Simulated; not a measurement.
# AlAs (singlet): one geometry, many settings at distance Al1–As2 = 2.162 Å, part 2 of 2

Gaussian basis; the settings change from run to run.

### Step 7. CCSDT(Q)/B/STO-3G

File in.yaml:

```yaml
crystal:
  periodic: [false, false, false]
  atoms:
    - {symbol: Al, position_ang: [0.000000, 0.000000, 0.000000]}
    - {symbol: As, position_ang: [0.000000, 0.000000, 2.162000]}
basis:
  gaussian: {orbitals: STO-3G}
magnetization: {spin_polarized: true, initial_magnetization: 0}
hamiltonian: {xc: {name: PBE}}
correlation: {method: ccsdt_q_b, electrons: outside_noble_gas}
accuracy: high
scf: {lower_state_search: full}
```

Started as:

```
$ dft run in.yaml --threads 1 --pin off --events-out ev --progress --plain --max-ram 2393MiB
```

Output:

```text
Functional definition: PBE
  name "PBE"
  cite "Perdew, Burke & Ernzerhof, Phys. Rev. Lett. 77, 3865 (1996) doi:10.1103/PhysRevLett.77.3865"
  parent pbe
  parameter kappa = 0.804
  parameter beta = 0.06672455060314922
  exchange = pbe_x(kappa = kappa, mu = beta*pi^2/3)
  correlation = pbe_c(beta = beta)
372 factors; integrals over basis functions are off by at most 4.5e-9 eV
mean field evaluation 1: about -66639.1686 eV, gradient 3.1e1 eV
mean field evaluation 2: about -66639.1597 eV, gradient 3.1e1 eV
mean field evaluation 4: about -66645.2623 eV, gradient 2.1e1 eV
mean field evaluation 8: about -66648.9174 eV, gradient 1.4e1 eV
mean field evaluation 16: about -66650.9982 eV, gradient 1.3e-5 eV
mean field evaluation 32: about -66651.6102 eV, gradient 2.8e-2 eV
mean field evaluation 64: about -66651.5972 eV, gradient 2.6e-1 eV
mean field evaluation 96: about -66651.6103 eV, gradient 3.8e-2 eV
mean field evaluation 128: about -66650.8071 eV, gradient 4.6e-5 eV
mean field evaluation 160: about -66651.6153 eV, gradient 7.5e-3 eV
mean field evaluation 192: about -66651.5988 eV, gradient 4.6e-1 eV
mean field evaluation 224: about -66651.5654 eV, gradient 2.8e-1 eV
mean field evaluation 256: about -66624.4426 eV, gradient 1.9e1 eV
mean field evaluation 288: about -66651.4696 eV, gradient 3.6e0 eV
mean field evaluation 320: about -66650.1358 eV, gradient 1.4e1 eV
mean field -66651.61030758 eV, -2449.4015007195 hartree, gradient 9.8e-8 eV, S^2 1.006372; 21 other end points of the search recorded, 0 dependent functions left out
19 core orbitals not correlated: weight in the atoms' cores, before any rotation towards them, 0.993 or more for the frozen orbitals, at most 0.001 for the correlated occupied ones
reference -66617.81140456 eV, -2448.1594139433 hartree; 4, 4 occupied and 4, 4 virtual orbitals, 372 factors
second order -1.38635861 eV of doubles, -0.26930000 eV of singles
cycle   1  -1.57334072 eV  change    5.2e-2 eV  update   1.2e-1
cycle   2  -1.79834720 eV  change   -2.3e-1 eV  update   6.4e-2
cycle   3  -1.93722823 eV  change   -1.4e-1 eV  update   3.1e-2
cycle   4  -1.96984999 eV  change   -3.3e-2 eV  update   2.1e-2
cycle   5  -1.99262787 eV  change   -2.3e-2 eV  update   1.9e-2
cycle   6  -2.01930931 eV  change   -2.7e-2 eV  update   1.8e-2
cycle   7  -2.06061023 eV  change   -4.1e-2 eV  update   1.7e-2
cycle   8  -2.16287964 eV  change   -1.0e-1 eV  update   1.6e-2
cycle   9  -2.16464689 eV  change   -1.8e-3 eV  update   1.3e-2
cycle  10  -2.20963625 eV  change   -4.5e-2 eV  update   1.2e-2
cycle  11  -2.33279196 eV  change   -1.2e-1 eV  update   8.3e-3
cycle  12  -2.25954092 eV  change    7.3e-2 eV  update   4.9e-3
cycle  13  -2.29634637 eV  change   -3.7e-2 eV  update   3.5e-3
cycle  14  -2.28893713 eV  change    7.4e-3 eV  update   8.5e-4
cycle  15  -2.29061919 eV  change   -1.7e-3 eV  update   5.6e-4
cycle  16  -2.29225511 eV  change   -1.6e-3 eV  update   3.6e-4
cycle  17  -2.29125428 eV  change    1.0e-3 eV  update   2.1e-4
cycle  18  -2.29154662 eV  change   -2.9e-4 eV  update   9.8e-5
cycle  19  -2.29151065 eV  change    3.6e-5 eV  update   3.4e-5
cycle  20  -2.29154528 eV  change   -3.5e-5 eV  update   2.0e-5
cycle  21  -2.29155067 eV  change   -5.4e-6 eV  update   1.3e-5
cycle  22  -2.29155165 eV  change   -9.8e-7 eV  update   8.6e-6
cycle  23  -2.29155332 eV  change   -1.7e-6 eV  update   4.8e-6
cycle  24  -2.29155351 eV  change   -1.9e-7 eV  update   3.0e-6
cycle  25  -2.29155680 eV  change   -3.3e-6 eV  update   1.2e-6
cycle  26  -2.29155814 eV  change   -1.3e-6 eV  update   5.7e-7
cycle  27  -2.29155836 eV  change   -2.2e-7 eV  update   2.8e-7
cycle  28  -2.29155826 eV  change    9.3e-8 eV  update   1.4e-7
cycle  29  -2.29155825 eV  change    1.4e-8 eV  update   7.9e-8
cycle  30  -2.29155825 eV  change   -1.8e-9 eV  update   5.3e-8
cycle  31  -2.29155827 eV  change   -1.9e-8 eV  update   2.4e-8
cycle  32  -2.29155827 eV  change    2.1e-9 eV  update   1.4e-8
cycle  33  -2.29155827 eV  change   7.1e-10 eV  update   8.2e-9
cycle  34  -2.29155827 eV  change   6.2e-10 eV  update   4.1e-9
cycle  35  -2.29155827 eV  change   1.5e-10 eV  update   2.4e-9
cycle  36  -2.29155827 eV  change  -4.2e-10 eV  update   1.8e-9
cycle  37  -2.29155827 eV  change  -3.1e-10 eV  update   1.2e-9
cycle  38  -2.29155827 eV  change  -1.5e-10 eV  update  7.1e-10
cycle  39  -2.29155827 eV  change  -2.8e-10 eV  update  5.3e-10
cycle  40  -2.29155827 eV  change  -4.4e-10 eV  update  3.8e-10
cycle  41  -2.29155827 eV  change  -3.9e-10 eV  update  3.1e-10
cycle  42  -2.29155827 eV  change  -5.8e-10 eV  update  2.3e-10
cycle  43  -2.29155827 eV  change  -3.7e-10 eV  update  1.4e-10
cycle  44  -2.29155827 eV  change  -1.9e-10 eV  update  6.8e-11
perturbative correction -0.05436112 eV, -0.0019977342 hartree
WARN: the results are in doubt because among natural orbitals full CI differs from the method by +0.719 eV
Total energy: -66620.15732395 eV, -2448.2456248908 hartree
In doubt: among natural orbitals full CI differs from the method by +0.719 eV
```

Wall time 38 s (1 thread of Arm Neoverse N1, shared host).

From the report: ⟨S²⟩ of the determinant 1.006 (pure singlet: 0.00); correlation -2.3459 eV; T1 0.021; largest double amplitude 0.95. The determinant is far from a pure spin state, so its energy mixes those of several spin states (harmless only where they are near-degenerate, as at dissociation). The orbitals are Kohn-Sham ones, so correlation energy and T1 don't compare with those on Hartree-Fock orbitals. Mind the lines of doubt at the end of the log.

### Step 8. The runs in one table

Where basis and cores are those of an earlier FCI/6-31G run (-67369.3290 eV), and the state is the same kind, the miss against it is given. † marks a result that the program doubts.

```csv
level,correlated,functions,energy (eV),from FCI (meV),time
CISD/6-31G,valence,42,-67371.9124,,4.1 s
CCSDT(Q) on RHF/6-31G,valence,42,-67373.0701,,25 s
CCSDT(Q)/B on RHF/6-31G,outside noble gas,42,-67369.3252,3.8,28 s
CCSDT/6-31G (on PBE0 orbitals) †,outside noble gas,42,-67369.4456,-116.6,32 s
"NEVPT2(2,4)/6-31G (beside a point charge)",valence,42,-67372.7300,,9 s
CCSDT(Q)/B/STO-3G (on PBE orbitals) †,outside noble gas,27,-66620.1573,,38 s
```

### Step 9. Results

What follows sums up all 2 parts.

```
quantity                                        value
    runs                                            6
quickest                            CISD/6-31G, 4.1 s
 slowest  CCSDT(Q)/B/STO-3G (on PBE orbitals) †, 38 s
```

In words: Total energies in different bases, with other cores or another treatment of relativity can't be set against each other. CCSDT(Q)/B/STO-3G (on PBE orbitals) † took 9 times as long as CISD/6-31G; the jobs differ in more than the method. Among the correlated runs with a miss given, it spans -117 to +4 meV. Cores frozen from Kohn-Sham orbitals shift the total energy.
